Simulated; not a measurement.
Program: an electronic-structure code.

input.yaml

```yaml
accuracy: low
crystal:
  lattice:
    - [5.77348, 0.0, 0.0]
    - [0.0, 8.164934, 0.0]
    - [0.0, 0.0, 16.33011]
  atoms:
    - { symbol: Ba, position: [0.0, 0.0, 0.0612366] }
    - { symbol: Ti, position: [0.5, 0.25, 0.0612366] }
    - { symbol: O, position: [0.0, 0.25, 0.0612366] }
    - { symbol: O, position: [0.36285102, 0.06346688, 0.06965942] }
    - { symbol: O, position: [0.66057556, -0.11642742, 0.10870991] }
    - { symbol: Ba, position: [0.5571372, 0.02444963, 0.23527932] }
    - { symbol: Ti, position: [0.00670284, 0.24272465, 0.29923875] }
    - { symbol: O, position: [0.69862484, 0.24244415, 0.14859421] }
    - { symbol: O, position: [0.70091949, 0.26394921, 0.32693576] }
    - { symbol: O, position: [0.03627907, 0.01488338, 0.26522964] }
    - { symbol: Ba, position: [0.0, 0.5, 0.0612366] }
    - { symbol: Ti, position: [0.5, 0.75, 0.0612366] }
    - { symbol: O, position: [0.0, 0.75, 0.0612366] }
    - { symbol: O, position: [0.32612891, 0.37724257, 0.12059144] }
    - { symbol: O, position: [0.66096176, 0.60379021, 0.10068437] }
    - { symbol: Ba, position: [0.52063479, 0.49370749, 0.24159715] }
    - { symbol: Ti, position: [0.12180371, 0.75862891, 0.26735553] }
    - { symbol: O, position: [0.27226677, 0.73902485, 0.17365825] }
    - { symbol: O, position: [1.05389142, 0.46034568, 0.26634025] }
    - { symbol: O, position: [0.33604988, 0.73505648, 0.33443341] }
    - { symbol: C, position: [0.31194387, 0.27804166, 0.40018847] }
    - { symbol: O, position: [0.40661407, 0.31430027, 0.45899679] }
basis:
  ecutwfc: 420.0
kpoints:
  mp_grid: { grid: [2, 1, 1] }
hamiltonian:
  xc: lda
  pseudopotentials: { kind: paw, paw: { folder: soft_1 } }
scf:
  occupations: { method: fermi_dirac, width: 0.05 }
  lower_state_search: "off"
  max_iter: 2
md:
  timestep: 1
  n_steps: 25
  ensemble: nvt_nose_hoover
  temperature: 1350.0
  initial_velocities: maxwell_boltzmann
  seed: 134761
  nose_hoover: { tau: 50.0, chain_length: 3 }
  constraints: [{ sites: [0, 1, 2, 10, 11, 12] }]
```

Launched with:

```bash
$ dft run input.yaml --threads 1 --pin off --max-ram 3072MiB --backend cpu --events-out ev --progress --plain --runs-dir out
```

Task: What does the program answer?

Result: The calculation stopped without meeting its thresholds.

```
[...]
Error: did not converge after 2 iterations: dr2 = 6.13e2 (threshold 2.20e-8), under the density mixer `msr1`, which `scf.mixing.algorithm: auto` chose by the deck's other keys (type `scf.mixing.algorithm: msr1` to keep it); raise `scf.max_iter`, which need not help a stalled SCF, or adjust the mixing (`scf.mixing`) or, under a smearing, its width (`scf.occupations.width`, in either direction: another width is another result); the deck sets no `scf.convergence.dr2_threshold`, so that threshold …
```

The run behind this (22 atoms in its input, 2 SCF iterations) lasted 6 s of wall time on one thread of Intel Xeon Platinum 8259CL (Skylake/Cascade Lake), with a peak memory of 0.86 GiB. The host was shared, so the time is rough. The program was a development build.
